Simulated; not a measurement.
**VRu (Pm-3m): which electronic and magnetic state is lowest**

Task: compare starts of the moments and shells of VRu (Pm-3m) at a fixed cell.

Method: DFT PBE, scalar-relativistic, plane waves, PAW.

## (1) The system as given

The structure is cubic, space group Pm-3m (No. 221). Conventional cell: a = 3.000 Å, b = 3.000 Å, c = 3.000 Å, α = 90.00°, β = 90.00°, γ = 90.00°. Around V (site symmetry m-3m) lie 8 Ru at 2.60 Å. Ru (site symmetry m-3m) is surrounded by 8 V at 2.60 Å.

As a file:

```cif
data_structure
_symmetry_space_group_name_H-M 'Pm-3m'
_symmetry_Int_Tables_number 221
_cell_length_a 3.0000
_cell_length_b 3.0000
_cell_length_c 3.0000
_cell_angle_alpha 90.000
_cell_angle_beta 90.000
_cell_angle_gamma 90.000
_cell_volume 27.00
loop_
_atom_site_label
_atom_site_type_symbol
_atom_site_symmetry_multiplicity
_atom_site_Wyckoff_symbol
_atom_site_fract_x
_atom_site_fract_y
_atom_site_fract_z
_atom_site_occupancy
V1 V 1 b 0.50000 0.50000 0.50000 1
Ru1 Ru 1 a 0.00000 0.00000 0.00000 1
```

The cell is the deposited one, not relaxed. At PBE, an earlier run found 2.06 GPa for this cell of 13.500 Å³/atom (12×12×12 mesh), no gap, moments in the atoms' spheres V 0.62; Ru -0.06 μB.

## (2) No spin polarisation

The input, input.yaml:

```yaml
crystal:
  lattice:
    - [3.0, 0.0, 0.0]
    - [0.0, 3.0, 0.0]
    - [0.0, 0.0, 3.0]
  atoms:
    - { symbol: V, position: [0.5, 0.5, 0.5] }
    - { symbol: Ru, position: [0.0, 0.0, 0.0] }
basis:
  ecutwfc: 420
  ecutrho_ratio: 4
kpoints:
  mp_grid: { grid: [12, 12, 12] }
hamiltonian:
  xc: pbe
scf:
  occupations: { method: gaussian, width: 0.05 }
output:
  forces: true
  stress: true
  eigenvalues: true
```

On the command line:

```sh
$ dft run input.yaml --threads 4 --pin off --max-ram 9216MiB --backend cpu --events-out ev --progress --plain --runs-dir out
```

Standard output, shortened:

```text
Warning: RAYON_NUM_THREADS=4 ignored (pool sized by the plan → 4); use --threads N
[...]
Pseudopotentials: kind: paw
Pseudopotential: V, paw, valence charge 13, recommended cutoff 420 eV (normal), V.paw
Pseudopotential: Ru, paw, valence charge 16, recommended cutoff 420 eV (normal), Ru.paw
Functional definition: PBE
[...]
Crystal: 2 atoms, lattice volume = 27.000 Å³
Basis set: ecut = 420 eV, 515 PW (Γ), exchange–correlation on 48×48×48 points (8 copies of the dense FFT grid, shifted against one another)
Bands: 19, of which v1, the nominal top of the filled ones, is band 15 counted from 1 (14 counted from 0)
Symmetry: 48 space group operations
Space group: Pm-3m (ITA 221), of the structure as read, at distance tolerance 3.0e-5 Å
k-points: 84 of 1728
[...]
SCF iter   1: F=—  HF=-8791.549498 eV  |F-HF|=—  |Δ(HF+E_count)|=         —  Δρ=6.64e-3  dr2=4.90e-3  ethr=1.77e-3  ⟨swp⟩=5.0  Hψ=6447  notcnv=0
[...]
SCF iter   6: F=-8791.549530 eV  HF=-8791.549530 eV  |F-HF|=8.24e-10  |Δ(HF+E_count)|=   1.83e-8  Δρ=6.01e-6  dr2=1.66e-9  ethr=3.45e-10  ⟨swp⟩=5.0  Hψ=5617  notcnv=0
[...]
SCF converged after 6 iterations
Free energy (F): -8791.549530 eV
[...]
E sigma→0 (E₀):  -8791.547692 eV
Entropy (-TS):   -0.003677 eV (-1.838 meV/atom)
Fermi energy:    20.803894 eV
[...]
--- Forces (eV/Å), atoms counted from 1 ---
  atom   1  V      0.00000000    -0.00000000    -0.00000000
  atom   2  Ru    -0.00000000     0.00000000     0.00000000
[...]
--- Stress (GPa, compression-positive) ---
        1.109841       0.000000       0.000000
        0.000000       1.109841       0.000000
        0.000000      -0.000000       1.109841
  P = ⅓ Tr σ = 1.1098 GPa (11.098 kbar)
--- Band table (eV; the first three rows and the last of 84) ---
  k-point 0: bands = ["-52.4939", "-44.0720", "-22.4256", "-22.4256", "-22.4256", "-17.8050", "-17.8050", "-17.8050", "12.7784", "15.0990", "15.0990", "18.6613", "18.6613", "18.6613", "21.4080", "21.4080", "22.9692", "22.9692", "22.9692"]
[...]
```

Wall time 3.9 s (4 threads of Intel Xeon at 2.50GHz (Skylake/Cascade Lake), shared host); peak memory 0.37 GiB.

This gives: volume 13.500 Å³/atom, pressure 1.11 GPa, no gap.

## (3) Antiferromagnetic, doubled cell, propagation vector (0, 0, 1/2)

The input, input.yaml:

```yaml
crystal:
  lattice:
    - [3.0, 0.0, 0.0]
    - [0.0, 3.0, 0.0]
    - [0.0, 0.0, 6.0]
  atoms:
    - { symbol: V, position: [0.5, 0.5, 0.25], spin: 1.0 }
    - { symbol: Ru, position: [0.0, 0.0, 0.0] }
    - { symbol: V, position: [0.5, 0.5, 0.75], spin: -1.0 }
    - { symbol: Ru, position: [0.0, 0.0, 0.5] }
basis:
  ecutwfc: 420
  ecutrho_ratio: 4
kpoints:
  mp_grid: { grid: [12, 12, 6] }
hamiltonian:
  xc: pbe
scf:
  occupations: { method: gaussian, width: 0.05 }
output:
  forces: true
  stress: true
  eigenvalues: true
  populations: true
  write_density: true
  write_potential: true
  elf: true
  volumetric_format: npy
magnetization:
  spin_polarized: true
```

On the command line:

```sh
$ dft run input.yaml --threads 4 --pin off --max-ram 9216MiB --backend cpu --events-out ev --progress --plain --runs-dir out
```

Standard output:

```text
Warning: RAYON_NUM_THREADS=4 ignored (pool sized by the plan → 4); use --threads N
Engine: dft, x86_64-unknown-linux-gnu
Pseudopotentials: kind: paw
Pseudopotential: V, paw, valence charge 13, recommended cutoff 420 eV (normal), V.paw
Pseudopotential: Ru, paw, valence charge 16, recommended cutoff 420 eV (normal), Ru.paw
Functional definition: PBE
  parameter kappa = 0.804
  parameter beta = 0.06672455060314922
  exchange = pbe_x(kappa = kappa, mu = beta*pi^2/3)
  correlation = pbe_c(beta = beta)
Crystal: 4 atoms, lattice volume = 54.000 Å³
Basis set: ecut = 420 eV, 1013 PW (Γ), exchange–correlation on 48×48×90 points (8 copies of the dense FFT grid, shifted against one another)
Bands: 36, of which v1, the nominal top of the filled ones, is band 29 counted from 1 (28 counted from 0)
Symmetry: 16 space group operations
Space group: P4/mmm (ITA 123), of the structure as read, at distance tolerance 3.8e-5 Å
Magnetic group: BNS 123.348 (UNI 1008), of the structure as read, at distance tolerance 3.8e-5 Å
k-points: 112 of 864
Non-local potential: V, projectors of the file, l = 0: 3, l = 1: 2, l = 2: 3, l = 3: 1
Non-local potential: Ru, projectors of the file, l = 0: 3, l = 1: 2, l = 2: 2, l = 3: 1
PAW form: soft (Blöchl's): semilocal exchange-correlation on the pseudo side does not see the compensation charge
PAW one-centre angular grid: V, 590 points (default); XC on 64 Gauss nodes
PAW one-centre angular grid: Ru, 590 points (default); XC on 64 Gauss nodes
Initial density: superposition of atomic densities (chi_scale 0.1, normalization cell)
Starting moments: Σ|m| = 2 μB on 2 of 4 sites
Starting magnetic order: antiferromagnet; a translation exchanges its spin sublattices: spin-degenerate at every k-point
Initial wavefunctions: pseudopotential atomic-orbital guess
Functional: x = pbe(κ = 0.804, μ = 0.2195149727645171), c = pbe(β = 0.06672455060314922)
the translation (0, 0, 0.5) carries every atom to within crystal.symmetry.tolerance of an atom of its element with the starting moment reversed, but both spin channels are solved: the dense FFT box has an odd point count along it
SCF iter   1: F=—  HF=-17585.520043 eV  |F-HF|=—  |Δ(HF+E_count)|=         —  Δρ=7.69e-2 (↑7.69e-2 ↓7.69e-2)  dr2=9.12e0  dr2_m=9.49e-1  M=0.000 μB ∫|m|=0.347 μB  β_m=0.30  ethr=3.10e-3  ⟨swp⟩=4.0  Hψ=25317  notcnv=0
Mixer restart at iter 1: flushing history
preconditioner: auto → Kerker (q_TF=auto, 2.761 Å⁻¹)  [metal: Δε(μ)=0.005 eV  Ē_g=4.878 eV  σ=0.050 eV  W_gap=0.05  n_scr=16 (ndim 8)  ℏωp=25.8 eV  f_vac=0.000  D(μ)=3.73/eV (n_scr^D=38)]
spin=Collinear: Kerker preconditioning applied to the charge; magnetization (m = ρ↑ − ρ↓) channel mixes plain (no charge-response kernel on spin).
SCF iter   2: F=—  HF=-17583.908457 eV  |F-HF|=—  |Δ(HF+E_count)|=    1.61e0  Δρ=4.78e-2 (↑4.78e-2 ↓4.78e-2)  dr2=3.30e0  dr2_m=3.67e-1  M=0.000 μB ∫|m|=0.468 μB  β_m=0.53  ethr=3.10e-3  ⟨swp⟩=2.1  Hψ=13780  notcnv=0  defer=288
SCF iter   3: F=—  HF=-17583.031029 eV  |F-HF|=—  |Δ(HF+E_count)|=   8.77e-1  Δρ=9.26e-3 (↑9.25e-3 ↓9.26e-3)  dr2=4.56e-2  dr2_m=1.29e-2  M=0.000 μB ∫|m|=0.512 μB  β_m=0.70  ethr=3.10e-3  ⟨swp⟩=2.3  Hψ=14922  notcnv=0  defer=288
SCF iter   4: F=—  HF=-17583.094813 eV  |F-HF|=—  |Δ(HF+E_count)|=   6.38e-2  Δρ=4.17e-3 (↑4.17e-3 ↓4.16e-3)  dr2=1.01e-2  dr2_m=4.90e-3  M=-0.000 μB ∫|m|=0.430 μB  β_m=0.85  ethr=7.86e-5  ⟨swp⟩=2.3  Hψ=17676  notcnv=0  defer=278
SCF iter   5: F=—  HF=-17583.098805 eV  |F-HF|=—  |Δ(HF+E_count)|=   3.99e-3  Δρ=1.82e-3 (↑1.81e-3 ↓1.82e-3)  dr2=1.90e-3  dr2_m=1.30e-3  M=-0.000 μB ∫|m|=0.346 μB  β_m=0.92  ethr=1.74e-5  ⟨swp⟩=2.0  Hψ=11939  notcnv=0  defer=278
SCF iter   6: F=—  HF=-17583.098571 eV  |F-HF|=—  |Δ(HF+E_count)|=   2.34e-4  Δρ=1.51e-3 (↑1.51e-3 ↓1.50e-3)  dr2=2.43e-3  dr2_m=7.25e-4  M=-0.000 μB ∫|m|=0.285 μB  β_m=0.96  ethr=3.27e-6  ⟨swp⟩=2.0  Hψ=11301  notcnv=0  defer=278
SCF iter   7: F=—  HF=-17583.098809 eV  |F-HF|=—  |Δ(HF+E_count)|=   2.38e-4  Δρ=9.63e-4 (↑9.63e-4 ↓9.63e-4)  dr2=7.75e-5  dr2_m=4.36e-4  M=-0.000 μB ∫|m|=0.238 μB  β_m=0.98  ethr=3.27e-6  ⟨swp⟩=2.0  Hψ=11085  notcnv=0  defer=278
SCF iter   8: F=—  HF=-17583.098928 eV  |F-HF|=—  |Δ(HF+E_count)|=   1.19e-4  Δρ=7.16e-4 (↑7.16e-4 ↓7.11e-4)  dr2=1.83e-4  dr2_m=2.17e-4  M=-0.000 μB ∫|m|=0.172 μB  β_m=0.88  ethr=1.34e-7  ⟨swp⟩=2.1  Hψ=14825  notcnv=0  defer=278
SCF iter   9: F=—  HF=-17583.099050 eV  |F-HF|=—  |Δ(HF+E_count)|=   1.23e-4  Δρ=1.47e-4 (↑1.32e-4 ↓1.47e-4)  dr2=2.06e-5  dr2_m=5.14e-6  M=-0.000 μB ∫|m|=0.046 μB  β_m=1.00  ethr=1.34e-7  ⟨swp⟩=2.5  Hψ=14836  notcnv=0  defer=278
[... 5 lines left out ...]
SCF 1 converged in 14 iterations: F = -17583.099060 eV  dr2 = 3.62e-10
Starting moments: Σ|m| = 12 μB on 4 of 4 sites
[... 1 line left out ...]
preconditioner: auto → Kerker (q_TF=auto, 2.761 Å⁻¹)  [metal: Δε(μ)=0.006 eV  Ē_g=4.472 eV  σ=0.050 eV  W_gap=0.07  n_scr=16 (ndim 8)  ℏωp=25.8 eV  f_vac=0.000  D(μ)=5.74/eV (n_scr^D=76)]
spin=Collinear: Kerker preconditioning applied to the charge; magnetization (m = ρ↑ − ρ↓) channel mixes plain (no charge-response kernel on spin).
[... 7 lines left out ...]
spin-set hold released at iteration 7 (site moments contracting): the magnetisation degrees of freedom join the quasi-Newton model from the next iteration; the mixer history was flushed
[... 15 lines left out ...]
SCF iter  22: F=-17583.099060 eV  HF=-17583.099060 eV  |F-HF|=3.25e-8  |Δ(HF+E_count)|=   5.83e-7  Δρ=1.33e-5 (↑1.33e-5 ↓1.26e-5)  dr2=5.63e-8  dr2_m=7.05e-8  M=-0.005 μB ∫|m|=0.006 μB  β_m=1.00  ethr=5.12e-11  ⟨swp⟩=3.0  Hψ=18485  notcnv=0
iter 23 did not close the SCF: its close was put off for a magnetic moment that had not settled (scf_convergence_deferred on its scf_iter line)
SCF iter  23: F=-17583.099060 eV  HF=-17583.099060 eV  |F-HF|=1.52e-9  |Δ(HF+E_count)|=   3.13e-7  Δρ=6.16e-6 (↑6.16e-6 ↓5.30e-6)  dr2=1.47e-8  dr2_m=1.21e-8  M=-0.001 μB ∫|m|=0.001 μB  β_m=1.00  ethr=5.12e-11  ⟨swp⟩=1.0  Hψ=26329  notcnv=0
iter 24 did not close the SCF: its close was put off for a magnetic moment that had not settled (scf_convergence_deferred on its scf_iter line)
SCF iter  24: F=-17583.099060 eV  HF=-17583.099060 eV  |F-HF|=1.25e-8  |Δ(HF+E_count)|=   3.24e-8  Δρ=3.62e-6 (↑3.37e-6 ↓3.62e-6)  dr2=1.80e-8  dr2_m=2.86e-9  M=-0.000 μB ∫|m|=0.000 μB  β_m=1.00  ethr=2.54e-11  ⟨swp⟩=1.0  Hψ=23065  notcnv=0
iter 25 did not close the SCF: its close was put off for a magnetic moment that had not settled (scf_convergence_deferred on its scf_iter line)
SCF iter  25: F=-17583.099060 eV  HF=-17583.099060 eV  |F-HF|=7.35e-10  |Δ(HF+E_count)|=   7.28e-9  Δρ=1.09e-6 (↑1.09e-6 ↓9.84e-7)  dr2=1.42e-9  dr2_m=3.62e-10  M=-0.000 μB ∫|m|=0.000 μB  β_m=1.00  ethr=2.54e-11  ⟨swp⟩=1.0  Hψ=21852  notcnv=0
iter 26 did not close the SCF: its close was put off for a magnetic moment that had not settled (scf_convergence_deferred on its scf_iter line)
SCF iter  26: F=-17583.099060 eV  HF=-17583.099060 eV  |F-HF|=2.02e-9  |Δ(HF+E_count)|=   1.06e-9  Δρ=8.82e-7 (↑7.58e-7 ↓8.82e-7)  dr2=2.18e-9  dr2_m=6.38e-11  M=-0.000 μB ∫|m|=0.000 μB  β_m=1.00  ethr=2.45e-12  ⟨swp⟩=1.0  Hψ=21076  notcnv=0
SCF iter  27: F=-17583.099060 eV  HF=-17583.099060 eV  |F-HF|=2.11e-10  |Δ(HF+E_count)|=  1.02e-10  Δρ=2.89e-7 (↑2.66e-7 ↓2.89e-7)  dr2=2.42e-10  dr2_m=9.63e-12  M=0.000 μB ∫|m|=0.000 μB  ethr=2.45e-12  ⟨swp⟩=1.0  Hψ=19218  notcnv=0
SCF 2 converged in 27 iterations: F = -17583.099060 eV  dr2 = 2.42e-10
WARN: the starting moments were not kept: the SCF closed with an absolute magnetisation of 2.1e-4 μB, where they sum to 2 μB in size (2 sites). That is at most 0.1 of that sum. Measured as dr2_m measures the in/out step, that magnetisation stands 1.5e-8 eV from none, at or under the dr2_threshold of 1.0e-7 eV: it is no larger than a step whose dr2_m would equal this threshold. The system may hold no moment; this SCF shows only that its start led to no more than that. To try another start: raise the starting moments (crystal.atoms[].spin, magnetization.per_species, magnetization.initial_magnetization, or on a non-collinear deck that types none of these the spinor_matrix: blocks that start its atoms; where the total moment is fixed, keep their sum and leave initial_magnetization as it is; typed ones take the place of any that the run laid by itself, positive ones on a crystal's lanthanoids without a Hubbard term where scf.initial_density.shell_occupations: [] is typed) or, if the notice of its spin-set hold's release reads "site moments contracting" or "site moments show no strong build", lengthen the hold (scf.mixing.spin_hold: { on: { confirm: 4 } }). Each may lead to a state that holds a moment. A second SCF, from the converged charge density, with the starting moments and any scf.initial_density.shell_occupations laid on it anew, would have followed, and was not run: the deck does not ask for one (magnetization.retry_lost_moments is false, the default). To let it run, set magnetization.retry_lost_moments: true and run the deck again, where that key's refused combinations let it; where memory then withholds it, that run's warning says so.
SCF converged after 14 iterations
Magnetization: 0.0000 μB (29.0000 up, 29.0000 down)
Absolute magnetization: 0.0002 μB (∫|ρ↑−ρ↓|, with the PAW one-centre terms)
Spin contamination: 0.0000 ħ² per cell (⟨S²⟩ above its minimum at these occupations)
Per-site moments (μB) at R_I (Å): [(9.299086426987243e-5, 1.0717064371832428), (-2.2913050723870243e-7, 1.0717064371832428), (-8.674803514950321e-5, 1.0717064371832428), (-2.2913050727283217e-7, 1.0717064371832428)]
Free energy (F): -17583.099060 eV
Harris-Foulkes:  -17583.099060 eV  (|F-HF|=2.66e-10)
Internal energy: -17583.091707 eV  (E = F + TS)
E sigma→0 (E₀):  -17583.095384 eV
Entropy (-TS):   -0.007353 eV (-1.838 meV/atom)
Fermi energy:    20.803891 eV
--- Per-component energies (eV) ---
  E_band       = -415.844660
  E_kinetic    = 1700.936094
  E_local      = -4335.152134  (includes V_loc(G=0)·N_el)
  E_nonlocal   = 592.245737
  E_hartree    = 1636.248919
  E_xc         = -642.983706
  E_vxc        = -810.495468  (∫ρ·V_xc dr)
  E_paw        = -9145.176107  (= ΣΔE_a)
  E_vpaw       = -835.876973  (= ΣTr[D̂ρ^β])
  E_aug_tail   = 0.000169  (compensation charges beyond the density's cutoff)
  E_ewald      = -7389.210680
  E_smearing   = -0.007353  (= −TS)
  E_closure    = -0.000000  (closes the sum)
  Σ components = -17583.099060   (vs F -17583.099060, Δ=0.00e0)
--- Forces (eV/Å), atoms counted from 1 ---
  atom   1  V      0.00000000     0.00000000     0.00000000
  atom   2  Ru     0.00000000     0.00000000    -0.00000652
  atom   3  V      0.00000000    -0.00000000     0.00000000
  atom   4  Ru     0.00000000     0.00000000     0.00000652
  max |Σ_I F_I| component: 5.92e-24 eV/Å
--- Stress (GPa, compression-positive) ---
        1.109792       0.000000       0.000000
        0.000000       1.109792       0.000000
        0.000000       0.000000       1.109802
  P = ⅓ Tr σ = 1.1098 GPa (11.098 kbar)
--- Band table (eV; the first three rows and the last of 224) ---
  k-point 0 ↑: bands = ["-52.4939", "-52.4772", "-44.0720", "-44.0621", "-22.5908", "-22.4256", "-22.4256", "-22.4256", "-22.3897", "-22.3897", "-18.0005", "-17.8239", "-17.8239", "-17.8050", "-17.8050", "-17.8050", "12.7784", "15.0990", "15.0990", "15.7182", "16.7759", "16.9383", "18.4928", "18.4928", "18.6613", "18.6613", "18.6613", "18.9437", "19.8492", "20.3823", "20.3823", "21.4080", "21.4080", "21.4222", "22.4495", "22.9692"]
  k-point 1 ↑: bands = ["-52.4928", "-52.4783", "-44.0713", "-44.0628", "-22.5799", "-22.4368", "-22.4232", "-22.4232", "-22.3921", "-22.3921", "-17.9876", "-17.8226", "-17.8226", "-17.8183", "-17.8063", "-17.8063", "12.9270", "15.1710", "15.2085", "15.4339", "16.5681", "16.8030", "18.4917", "18.4917", "18.6415", "18.6415", "18.7141", "19.2023", "19.7086", "20.5247", "20.5247", "21.2813", "21.4545", "21.5863", "22.2509", "22.7295"]
  k-point 2 ↑: bands = ["-52.4898", "-52.4814", "-44.0695", "-44.0646", "-22.5499", "-22.4673", "-22.4167", "-22.4167", "-22.3987", "-22.3987", "-17.9521", "-17.8544", "-17.8191", "-17.8191", "-17.8097", "-17.8097", "13.3547", "14.7638", "15.3826", "15.5168", "16.1430", "16.4371", "18.5015", "18.5015", "18.5922", "18.5922", "18.8684", "19.4131", "19.7676", "20.9211", "20.9211", "20.9217", "21.5856", "21.9464", "22.0034", "22.1578"]
  k-point 111 ↓: bands = ["-52.4553", "-52.4553", "-44.0379", "-44.0378", "-22.5888", "-22.5888", "-22.5888", "-22.5888", "-22.4658", "-22.4658", "-17.9457", "-17.9457", "-17.9456", "-17.9456", "-17.8892", "-17.8891", "15.6965", "15.6965", "16.7161", "16.7161", "16.7552", "16.7552", "16.7552", "16.7552", "19.5984", "19.5984", "19.5985", "19.5985", "20.9985", "20.9985", "21.1683", "21.1683", "21.9537", "21.9538", "22.3197", "22.3199"]
--- Löwdin populations: 4 sites ---
  site symbol       q [e]    m [muB]
     0      V     12.6189     0.0001
     1     Ru     16.1325    -0.0000
     2      V     12.6189    -0.0001
     3     Ru     16.1325    -0.0000
  spilling = 0.008570 (of n_electrons = 58.000000)
```

Run time: 2.1 min. Hardware: 4 threads of Intel Xeon at 2.50GHz (Skylake/Cascade Lake), shared host; peak memory 0.81 GiB.

This gives: volume 13.500 Å³/atom, pressure 1.11 GPa, a metal on this mesh, no moment left.

Density in a lattice plane of the grid's cell (edges 3.00 and 6.00 Å, at 0.000 of the third edge), which holds Ru.

Values in e/Å³, 12 rows by 6 columns:
```
 6.10  3.12  0.46  0.28  0.46  3.12
 0.62  0.46  0.29  0.24  0.29  0.46
 0.30  0.28  0.24  0.22  0.24  0.28
 0.62  0.46  0.29  0.24  0.29  0.46
 6.10  3.12  0.46  0.28  0.46  3.12
10.11  6.10  0.62  0.30  0.62  6.10
 6.10  3.12  0.46  0.28  0.46  3.12
 0.62  0.46  0.29  0.24  0.29  0.46
 0.30  0.28  0.24  0.22  0.24  0.28
 0.62  0.46  0.29  0.24  0.29  0.46
 6.10  3.12  0.46  0.28  0.46  3.12
10.11  6.10  0.62  0.30  0.62  6.10
```
Columns run along the first of these edges and rows up along the second, over one cell in 6 and 12 even steps from the bottom left corner. Atoms in the plane (fractional): Ru at (0.00, 0.00), Ru at (0.00, 0.50).

ELF in the same plane.

Ten even steps from ' ' (0.14) to '@' (0.63):
```
**@@@@++..::==::..++@@@@
@@@@##--::==++==::--##@@
::::::::--++++++--::::::
..::--==++======++==--::
====++++++======++++++==
..::--==++======++==--::
::::::::--++++++--::::::
@@@@##--::==++==::--##@@
**@@@@++..::==::..++@@@@
  ++@@**..::==::..**@@++
**@@@@++..::==::..++@@@@
@@@@##--::==++==::--##@@
::::::::--++++++--::::::
..::--==++======++==--::
====++++++======++++++==
..::--==++======++==--::
::::::::--++++++--::::::
@@@@##--::==++==::--##@@
**@@@@++..::==::..++@@@@
  ++@@**..::==::..**@@++
```
Columns run along the first of these edges and rows up along the second, over one cell in 12 and 20 even steps from the bottom left corner. Atoms in the plane (fractional): Ru at (0.00, 0.00), Ru at (0.00, 0.50).

Both are smooth fields of the valence electrons: close to the nuclei they are not physical.

ELF in the plane through atom 1 (V) and two of its nearest Ru neighbours, 7.2 Å on a side, that atom in the middle and its first bond to the right.

Values, 10 rows by 13 columns:
```
0.28 0.31 0.26 0.20 0.27 0.32 0.35 0.26 0.30 0.29 0.33 0.22 0.22
0.48 0.28 0.37 0.75 0.56 0.23 0.34 0.61 0.66 0.33 0.18 0.62 0.75
0.37 0.31 0.32 0.73 0.45 0.24 0.33 0.67 0.61 0.28 0.21 0.56 0.72
0.36 0.28 0.30 0.26 0.30 0.27 0.23 0.29 0.30 0.35 0.28 0.29 0.26
0.28 0.61 0.65 0.40 0.26 0.41 0.74 0.45 0.27 0.35 0.62 0.68 0.29
0.29 0.68 0.62 0.35 0.27 0.45 0.74 0.41 0.26 0.40 0.65 0.61 0.28
0.26 0.29 0.28 0.35 0.30 0.29 0.23 0.27 0.30 0.26 0.30 0.28 0.36
0.72 0.56 0.21 0.28 0.61 0.67 0.33 0.24 0.45 0.73 0.32 0.31 0.37
0.75 0.62 0.18 0.33 0.66 0.61 0.34 0.23 0.56 0.75 0.37 0.28 0.48
0.22 0.22 0.33 0.29 0.30 0.26 0.35 0.32 0.27 0.20 0.26 0.31 0.28
```
Atoms in the plane (Å from the middle): V (3.5, 2.4), V (1.7, -2.4), V (0.0, 0.0), Ru (2.6, 0.0), V (-1.7, 2.4), Ru (0.9, 2.4), V (-3.5, -2.4), Ru (-0.9, -2.4), Ru (-2.6, 0.0).

(Part 1 of 2 ends here.)
